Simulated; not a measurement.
# C₆H₁₁BO₃: a spread of methods and bases

Aim: run C₆H₁₁BO₃ under a spread of inputs, and see what each costs and gives.

Program: an electronic-structure code, Gaussian basis. Level of theory: the settings change from run to run. These are calculated values, not measurements.

## (1) The geometry

The geometry comes from an earlier relaxation with PBE0-D4 in a triple-zeta def2 set; it is a stationary point, not always the lowest conformer.

SMILES `CC1=CC(C)=[O+][B-](C)(O)O1`, 21 atoms, charge 0, spin multiplicity 1.

Atoms are counted from 1 here; the program's logs count them from 0.

Bond lengths: C1–C2 1.488 Å, C1–H11 1.088 Å, C1–H12 1.093 Å, C1–H13 1.092 Å, C2–C3 1.391 Å, C2–O10 1.274 Å, C3–C4 1.391 Å, C3–H14 1.079 Å, C4–C5 1.488 Å, C4–O6 1.274 Å, C5–H15 1.088 Å, C5–H16 1.092 Å, C5–H17 1.093 Å, O6–B7 1.560 Å, B7–C8 1.590 Å, B7–O9 1.399 Å, B7–O10 1.560 Å, C8–H18 1.093 Å and more. Angles: C2–C1–H11 112.2°, C2–C1–H12 108.9°, C2–C1–H13 109.3°, H11–C1–H12 109.6°, H11–C1–H13 109.7°, H12–C1–H13 107.0°, C1–C2–C3 122.0°, C1–C2–O10 115.7°, C3–C2–O10 122.2°, C2–C3–C4 118.0°, C2–C3–H14 120.6°, C4–C3–H14 120.6°, C3–C4–C5 122.0°, C3–C4–O6 122.2°, C5–C4–O6 115.7°, C4–C5–H15 112.2°, C4–C5–H16 109.3°, C4–C5–H17 108.9° and more.

## (2) r2SCANh/6-31G*

Options: finite nuclei, D3(BJ) with three-body dispersion.

Contents of in.yaml:

```yaml
crystal:
  periodic: [false, false, false]
  atoms:
    - {symbol: C, position_ang: [1.894046, -1.284622, 1.670444]}
    - {symbol: C, position_ang: [0.966977, -0.593397, 0.734011]}
    - {symbol: C, position_ang: [0.402138, 0.642403, 1.032579]}
    - {symbol: C, position_ang: [-0.233319, 1.335838, 0.007466]}
    - {symbol: C, position_ang: [-0.625237, 2.764664, 0.145613]}
    - {symbol: O, position_ang: [-0.475658, 0.802666, -1.123605]}
    - {symbol: B, position_ang: [-0.383059, -0.739895, -1.340602]}
    - {symbol: C, position_ang: [-1.748550, -1.419784, -0.890562]}
    - {symbol: O, position_ang: [-0.006687, -1.003519, -2.662409]}
    - {symbol: O, position_ang: [0.760001, -1.183611, -0.375605]}
    - {symbol: H, position_ang: [2.076609, -0.702296, 2.571595]}
    - {symbol: H, position_ang: [1.467976, -2.254140, 1.940569]}
    - {symbol: H, position_ang: [2.839836, -1.482349, 1.161012]}
    - {symbol: H, position_ang: [0.601069, 1.122316, 1.978313]}
    - {symbol: H, position_ang: [-0.337278, 3.177705, 1.110484]}
    - {symbol: H, position_ang: [-0.163322, 3.344448, -0.656636]}
    - {symbol: H, position_ang: [-1.707444, 2.849626, 0.018798]}
    - {symbol: H, position_ang: [-2.571192, -1.081405, -1.526456]}
    - {symbol: H, position_ang: [-1.684393, -2.506847, -0.989526]}
    - {symbol: H, position_ang: [-2.016110, -1.195260, 0.147446]}
    - {symbol: H, position_ang: [0.819099, -0.581939, -2.906029]}
basis:
  gaussian: {orbitals: "6-31G*", nuclear_model: gaussian}
hamiltonian: {xc: {name: r2SCANh}, dispersion: d3bjatm}
```

On the command line:

```bash
dft run in.yaml --threads 4 --pin off --events-out ev --progress --plain --max-ram 66560MiB --backend cpu
```

The program printed:

```text
Functional definition: r2SCANh
  name "r2SCANh"
  cite "Bursch, Neugebauer, Ehlert & Grimme, J. Chem. Phys. 156, 134105 (2022) doi:10.1063/5.0086040"
  cite "Furness, Kaplan, Ning, Perdew & Sun, J. Phys. Chem. Lett. 11, 8208 (2020) doi:10.1021/acs.jpclett.0c02405"
  cite "Furness, Kaplan, Ning, Perdew & Sun, J. Phys. Chem. Lett. 11, 9248 (2020) doi:10.1021/acs.jpclett.0c03077"
  parent r2scan
  parameter a = 0.1
  parameter k0 = 0.174
  parameter k1 = 0.065
  parameter a1 = 4.9479
  exchange = (1 - a)*r2scan_x(k0 = k0, k1 = k1, a1 = a1) + a*exact_x
  correlation = r2scan_c
2024 factors; their error is unknown
mean field evaluation 1: about -13200.2289 eV, gradient 8.3e1 eV
mean field evaluation 2: about -13193.7110 eV, gradient 1.0e2 eV
mean field evaluation 4: about -13213.8588 eV, gradient 4.8e0 eV
mean field evaluation 8: about -13213.9162 eV, gradient 3.0e-1 eV
mean field evaluation 16: about -13213.7949 eV, gradient 1.2e-3 eV
mean field -13213.79491832 eV, -485.5980066164 hartree, gradient 2.2e-5 eV, S^2 0.000000; 0 other end points of the search recorded, 0 dependent functions left out
reference -13213.79492695 eV, -485.5980069334 hartree; 38, 38 occupied and 134, 134 virtual orbitals, 2024 factors
Total energy: -13213.96166122 eV, -485.6041343049 hartree
```

Run time: 4.2 s. Hardware: 4 threads of AMD EPYC 7R13, shared host; peak memory 1 GiB.

## (3) revPBE0/pcseg-2

This run has D4 dispersion.

in.yaml: that of step 2 with these lines changed.

```diff
@@ -25,3 +25,3 @@
 basis:
-  gaussian: {orbitals: "6-31G*", nuclear_model: gaussian}
-hamiltonian: {xc: {name: r2SCANh}, dispersion: d3bjatm}
+  gaussian: {orbitals: pcseg-2}
+hamiltonian: {xc: {name: revPBE0}, dispersion: d4}
```

On the command line:

```bash
dft run in.yaml --threads 4 --pin off --events-out ev --progress --plain --max-ram 66560MiB --backend cuda --devices 0, --max-vram 37GiB
```

The program printed:

```text
Functional definition: revPBE0
  name "revPBE0"
  cite "Zhang & Yang, Phys. Rev. Lett. 80, 890 (1998) doi:10.1103/PhysRevLett.80.890"
  cite "Adamo & Barone, J. Chem. Phys. 110, 6158 (1999) doi:10.1063/1.478522"
  cite "Perdew, Burke & Ernzerhof, Phys. Rev. Lett. 77, 3865 (1996) doi:10.1103/PhysRevLett.77.3865"
  parameter a = 0.25
  parameter kappa = 1.245
  parameter beta = 0.06672455060314922
  exchange = (1 - a)*pbe_x(kappa = kappa, mu = beta*pi^2/3) + a*exact_x
  correlation = pbe_c(beta = beta)
2172 factors; their error is unknown
mean field evaluation 1: about -13202.5958 eV, gradient 9.6e1 eV
mean field evaluation 2: about -13195.6965 eV, gradient 1.1e2 eV
mean field evaluation 4: about -13220.8145 eV, gradient 5.9e0 eV
mean field evaluation 8: about -13220.8869 eV, gradient 4.0e-1 eV
mean field evaluation 16: about -13220.8878 eV, gradient 4.5e-4 eV
mean field -13220.88777604 eV, -485.8586643298 hartree, gradient 2.2e-5 eV, S^2 0.000000; 0 other end points of the search recorded, 0 dependent functions left out
reference -13220.88784251 eV, -485.8586667725 hartree; 38, 38 occupied and 416, 416 virtual orbitals, 2172 factors
Total energy: -13222.11199212 eV, -485.9036534411 hartree
```

Wall time 4.2 s (1 × H100 (card shared with other runs) with 4 threads of AMD EPYC 7R13, shared host); peak host memory 1 GiB.

## (4) B97/aug-pcseg-2

Options: the search for lower states set to light.

in.yaml: that of step 3 with these lines changed.

```diff
@@ -25,3 +25,4 @@
 basis:
-  gaussian: {orbitals: pcseg-2}
-hamiltonian: {xc: {name: revPBE0}, dispersion: d4}
+  gaussian: {orbitals: aug-pcseg-2}
+hamiltonian: {xc: {name: B97}}
+scf: {lower_state_search: light}
```

The command is unchanged.

The program printed:

```text
Functional definition: B97
  name "B97"
  cite "Becke, J. Chem. Phys. 107, 8554 (1997) doi:10.1063/1.475007"
  parameter cx = 0.1943
  parameter cx0 = 0.8094
  parameter cx1 = 0.5073
  parameter cx2 = 0.7481
  parameter css0 = 0.1737
  parameter css1 = 2.3487
  parameter css2 = -2.4868
  parameter cos0 = 0.9454
  parameter cos1 = 0.7471
  parameter cos2 = -4.5961
  exchange = spin_sum(e_x_unif_s*poly(b97_u_x, cx0, cx1, cx2)) + cx*exact_x
  correlation = spin_sum(e_c_pw_same_spin*poly(b97_u_same, css0, css1, css2))
      + integral(e_c_pw_opposite_spin*poly(b97_u_opposite, cos0, cos1, cos2))
2672 factors; their error is unknown
mean field evaluation 1: about -13200.2772 eV, gradient 1.1e2 eV
mean field evaluation 2: about -13184.0322 eV, gradient 1.3e2 eV
mean field evaluation 4: about -13222.6585 eV, gradient 8.9e0 eV
mean field evaluation 8: about -13222.8281 eV, gradient 4.6e-1 eV
mean field evaluation 16: about -13222.7771 eV, gradient 1.1e-3 eV
mean field -13222.77712097 eV, -485.9280964754 hartree, gradient 4.5e-5 eV, S^2 0.000000; 0 other end points of the search recorded, 1 dependent functions left out
reference -13222.77717904 eV, -485.9280986095 hartree; 38, 38 occupied and 674, 674 virtual orbitals, 2672 factors
Total energy: -13222.77717904 eV, -485.9280986095 hartree
```

Wall time 6.5 s (1 × H100 (card shared with other runs) with 4 threads of AMD EPYC 7R13, shared host); peak host memory 1.3 GiB.

## (5) SPW92/def2-TZVPD

This run has charge -1, multiplicity 2, restricted open-shell orbitals, high accuracy.

in.yaml: that of step 4 with these lines changed.

```diff
@@ -25,4 +25,7 @@
 basis:
-  gaussian: {orbitals: aug-pcseg-2}
-hamiltonian: {xc: {name: B97}}
-scf: {lower_state_search: light}
+  gaussian: {orbitals: def2-TZVPD}
+total_charge: -1
+magnetization: {spin_polarized: false, initial_magnetization: 1}
+hamiltonian: {xc: {name: SPW92}}
+accuracy: high
+output: {forces: true}
```

The command is unchanged.

The program printed:

```text
Functional definition: SPW92
  name "SPW92"
  cite "Dirac, Proc. Camb. Phil. Soc. 26, 376 (1930) doi:10.1017/S0305004100016108"
  cite "Slater, Phys. Rev. 81, 385 (1951) doi:10.1103/PhysRev.81.385"
  cite "Perdew & Wang, Phys. Rev. B 45, 13244 (1992) doi:10.1103/PhysRevB.45.13244"
  exchange = slater_x
  correlation = pw_c
7844 factors; integrals over basis functions are off by at most 3.3e-8 eV
mean field evaluation 1: about -13091.8063 eV, gradient 1.1e2 eV
mean field evaluation 2: about -13091.8055 eV, gradient 1.1e2 eV
mean field evaluation 4: about -13109.9527 eV, gradient 5.3e1 eV
mean field evaluation 8: about -13117.2174 eV, gradient 1.0e0 eV
mean field evaluation 16: about -13117.2200 eV, gradient 2.9e-3 eV
mean field evaluation 32: about -13115.4824 eV, gradient 1.8e1 eV
mean field evaluation 64: about -13116.6663 eV, gradient 4.3e0 eV
mean field evaluation 96: about -13083.1684 eV, gradient 1.0e2 eV
mean field -13117.21995182 eV, -482.0489420584 hartree, gradient 2.6e-8 eV, S^2 0.750000; 10 other end points of the search recorded, 0 dependent functions left out
the calculation of the forces begins
reference -13117.21995814 eV, -482.0489422905 hartree; 39, 38 occupied and 439, 440 virtual orbitals, 7844 factors
Total energy: -13117.21995814 eV, -482.0489422905 hartree
Atom 0 at     1.894046    -1.284622     1.670444 Å, force    -0.695150     0.267030    -0.558335 eV/Å
Atom 1 at     0.966977    -0.593397     0.734011 Å, force     0.424485     1.231258     2.848093 eV/Å
Atom 2 at     0.402138     0.642403     1.032579 Å, force     0.187995    -0.214794    -0.884692 eV/Å
Atom 3 at    -0.233319     1.335838     0.007466 Å, force     0.340115     1.369540     2.798584 eV/Å
Atom 4 at    -0.625237     2.764664     0.145613 Å, force     0.044689    -0.923767    -0.110100 eV/Å
Atom 5 at    -0.475658     0.802666    -1.123605 Å, force    -0.475889    -1.660255    -2.825730 eV/Å
Atom 6 at    -0.383059    -0.739895    -1.340602 Å, force     0.646172     0.982791     1.539562 eV/Å
Atom 7 at    -1.748550    -1.419784    -0.890562 Å, force     0.163623     0.019646    -0.216943 eV/Å
Atom 8 at    -0.006687    -1.003519    -2.662409 Å, force    -0.646750    -0.574306    -0.457315 eV/Å
Atom 9 at     0.760001    -1.183611    -0.375605 Å, force    -0.719395    -1.267175    -2.971867 eV/Å
Atom 10 at     2.076609    -0.702296     2.571595 Å, force     0.045599     0.240402     0.323946 eV/Å
Atom 11 at     1.467976    -2.254140     1.940569 Å, force    -0.045827    -0.610036     0.266315 eV/Å
Atom 12 at     2.839836    -1.482349     1.161012 Å, force     0.568500    -0.157374    -0.169986 eV/Å
Atom 13 at     0.601069     1.122316     1.978313 Å, force     0.104728     0.226081     0.427236 eV/Å
Atom 14 at    -0.337278     3.177705     1.110484 Å, force     0.119025     0.122641     0.368357 eV/Å
Atom 15 at    -0.163322     3.344448    -0.656636 Å, force     0.204778     0.427311    -0.390363 eV/Å
Atom 16 at    -1.707444     2.849626     0.018798 Å, force    -0.600727     0.282057    -0.069541 eV/Å
Atom 17 at    -2.571192    -1.081405    -1.526456 Å, force    -0.291448     0.124632    -0.218996 eV/Å
Atom 18 at    -1.684393    -2.506847    -0.989526 Å, force     0.024491    -0.383389    -0.027566 eV/Å
Atom 19 at    -2.016110    -1.195260     0.147446 Å, force     0.059185     0.143777     0.283841 eV/Å
Atom 20 at     0.819099    -0.581939    -2.906029 Å, force     0.541801     0.353927     0.045503 eV/Å
Dipole moment:     0.296711     0.342396     0.419392 e Å
```

Run time: 34 s. Hardware: 1 × H100 (card shared with other runs) with 4 threads of AMD EPYC 7R13, shared host; peak host memory 2 GiB.

Largest force 3.312 eV/Å.

## (6) PBE0-DH/def2-mTZVPP

Set apart from the defaults: multiplicity 3, a grid of angular degree 23, high accuracy.

in.yaml: that of step 5 with these lines changed.

```diff
@@ -25,6 +25,5 @@
 basis:
-  gaussian: {orbitals: def2-TZVPD}
-total_charge: -1
-magnetization: {spin_polarized: false, initial_magnetization: 1}
-hamiltonian: {xc: {name: SPW92}}
+  gaussian: {orbitals: def2-mTZVPP, final_grid: {core_spheres: 8, valence_spheres: 7, degree: 23}}
+magnetization: {spin_polarized: true, initial_magnetization: 2}
+hamiltonian: {xc: {name: PBE0-DH}}
 accuracy: high
```

On the command line:

```bash
dft run in.yaml --threads 4 --pin off --events-out ev --progress --plain --max-ram 66560MiB --backend cpu
```

The program printed:

```text
Functional definition: PBE0-DH
  name "PBE0-DH"
  cite "Brémond & Adamo, J. Chem. Phys. 135, 024106 (2011) doi:10.1063/1.3604569"
  cite "Perdew, Burke & Ernzerhof, Phys. Rev. Lett. 77, 3865 (1996) doi:10.1103/PhysRevLett.77.3865"
  parameter a = 1/2
  parameter c = 1/8
  exchange = (1 - a)*pbe_x + a*exact_x
  correlation = (1 - c)*pbe_c + c*(mp2_os + mp2_ss)
5755 factors; integrals over basis functions are off by at most 1.4e-7 eV
mean field evaluation 1: about -13190.6712 eV, gradient 5.1e1 eV
mean field evaluation 2: about -13190.7652 eV, gradient 5.1e1 eV
mean field evaluation 4: about -13200.7732 eV, gradient 8.8e0 eV
mean field evaluation 8: about -13201.1000 eV, gradient 2.6e-1 eV
mean field evaluation 16: about -13201.1010 eV, gradient 1.1e-3 eV
mean field evaluation 32: about -13201.1010 eV, gradient 2.8e-7 eV
mean field -13201.10104875 eV, -485.1315155137 hartree, gradient 6.1e-8 eV, S^2 2.011632; 0 other end points of the search recorded, 0 dependent functions left out
10 core orbitals not correlated: weight in the atoms' cores, before any rotation towards them, 1.000 or more for the frozen orbitals, at most 0.000 for the correlated occupied ones
reference -13201.10105102 eV, -485.1315155975 hartree; 29, 27 occupied and 221, 223 virtual orbitals, 5755 factors
second order -52.05227622 eV of doubles, -0.00000000 eV of singles
the calculation of the forces begins
Total energy: -13207.60758555 eV, -485.3706263311 hartree
Atom 0 at     1.894046    -1.284622     1.670444 Å, force    -0.176991    -0.187777    -0.111125 eV/Å
Atom 1 at     0.966977    -0.593397     0.734011 Å, force     1.348748    -0.900129     2.207620 eV/Å
Atom 2 at     0.402138     0.642403     1.032579 Å, force     0.393961     0.114086    -0.354853 eV/Å
Atom 3 at    -0.233319     1.335838     0.007466 Å, force    -0.741408     2.462694     0.944681 eV/Å
Atom 4 at    -0.625237     2.764664     0.145613 Å, force    -0.206896    -0.141769    -0.128600 eV/Å
Atom 5 at    -0.475658     0.802666    -1.123605 Å, force    -0.205825    -1.562533    -1.357059 eV/Å
Atom 6 at    -0.383059    -0.739895    -1.340602 Å, force     0.644753     0.408143     0.016040 eV/Å
Atom 7 at    -1.748550    -1.419784    -0.890562 Å, force    -0.322608    -0.137588     0.168786 eV/Å
Atom 8 at    -0.006687    -1.003519    -2.662409 Å, force     0.087151     0.077002     0.060880 eV/Å
Atom 9 at     0.760001    -1.183611    -0.375605 Å, force    -0.956709    -0.353958    -1.810027 eV/Å
Atom 10 at     2.076609    -0.702296     2.571595 Å, force     0.024520    -0.064948    -0.029494 eV/Å
Atom 11 at     1.467976    -2.254140     1.940569 Å, force     0.129280     0.003728     0.129247 eV/Å
Atom 12 at     2.839836    -1.482349     1.161012 Å, force     0.019169     0.018668     0.120306 eV/Å
Atom 13 at     0.601069     1.122316     1.978313 Å, force    -0.120649    -0.058247     0.044542 eV/Å
Atom 14 at    -0.337278     3.177705     1.110484 Å, force    -0.031576     0.025471    -0.063475 eV/Å
Atom 15 at    -0.163322     3.344448    -0.656636 Å, force    -0.011984     0.068924     0.101164 eV/Å
Atom 16 at    -1.707444     2.849626     0.018798 Å, force     0.027239     0.167995     0.067388 eV/Å
Atom 17 at    -2.571192    -1.081405    -1.526456 Å, force     0.142083     0.001550     0.041470 eV/Å
Atom 18 at    -1.684393    -2.506847    -0.989526 Å, force     0.058516     0.135690    -0.008987 eV/Å
Atom 19 at    -2.016110    -1.195260     0.147446 Å, force     0.077657     0.008568    -0.105666 eV/Å
Atom 20 at     0.819099    -0.581939    -2.906029 Å, force    -0.178431    -0.085571     0.067162 eV/Å
Dipole moment:     0.407148     0.598863     0.918019 e Å
```

Run time: 2.1 min. Hardware: 4 threads of AMD EPYC 7R13, shared host; peak memory 3.5 GiB.

Largest force 2.740 eV/Å, dipole 5.62 D, ⟨S²⟩ 2.012.

## (7) B3LYP5/aug-cc-pVDZ

Set apart from the defaults: density fitting with cc-pVTZ-jkfit, the search for lower states set to off.

in.yaml: that of step 6 with these lines changed.

```diff
@@ -25,6 +25,4 @@
 basis:
-  gaussian: {orbitals: def2-mTZVPP, final_grid: {core_spheres: 8, valence_spheres: 7, degree: 23}}
-magnetization: {spin_polarized: true, initial_magnetization: 2}
-hamiltonian: {xc: {name: PBE0-DH}}
-accuracy: high
-output: {forces: true}
+  gaussian: {orbitals: aug-cc-pVDZ, fitting: {mean_field: cc-pVTZ-jkfit}}
+hamiltonian: {xc: {name: B3LYP5}}
+scf: {lower_state_search: off}
```

On the command line:

```bash
dft run in.yaml --threads 4 --pin off --events-out ev --progress --plain --max-ram 66560MiB --backend cuda --devices 0, --max-vram 37GiB
```

The program printed:

```text
Functional definition: B3LYP5
  name "B3LYP5"
  cite "Stephens, Devlin, Chabalowski & Frisch, J. Phys. Chem. 98, 11623 (1994) doi:10.1021/j100096a001"
  cite "Becke, Phys. Rev. A 38, 3098 (1988) doi:10.1103/PhysRevA.38.3098"
  cite "Lee, Yang & Parr, Phys. Rev. B 37, 785 (1988) doi:10.1103/PhysRevB.37.785"
  cite "Vosko, Wilk & Nusair, Can. J. Phys. 58, 1200 (1980) doi:10.1139/p80-159"
  parameter a0 = 0.2
  parameter ax = 0.72
  parameter ac = 0.81
  exchange = (1 - a0 - ax)*slater_x + ax*b88_x + a0*exact_x
  correlation = (1 - ac)*vwn5_c + ac*lyp_c
these checks for a lower state are left out or cut short: stability, starts, cluster_reference, orbital_swaps, neighbouring_geometries, increment
1120 factors; integrals over basis functions are off by at most 1.4e-1 eV
mean field evaluation 1: about -13192.3066 eV, gradient 1.1e2 eV
mean field evaluation 2: about -13171.9152 eV, gradient 1.4e2 eV
mean field evaluation 4: about -13215.9630 eV, gradient 9.3e0 eV
mean field evaluation 8: about -13216.1506 eV, gradient 3.1e-1 eV
mean field evaluation 16: about -13216.1508 eV, gradient 2.3e-4 eV
mean field -13216.15076772 eV, -485.6845824850 hartree, gradient 7.8e-6 eV, S^2 0.000000; 0 other end points of the search recorded, 0 dependent functions left out
reference -13216.15124201 eV, -485.6845999148 hartree; 38, 38 occupied and 291, 291 virtual orbitals, 1120 factors
Total energy: -13216.15124201 eV, -485.6845999148 hartree
Checks for a lower state left out: stability, starts, cluster_reference, orbital_swaps, neighbouring_geometries, increment
```

It took 4.2 s on 1 × H100 (card shared with other runs) with 4 threads of AMD EPYC 7R13, shared host; peak host memory 1 GiB.

(Continued in part 2 of 2.)
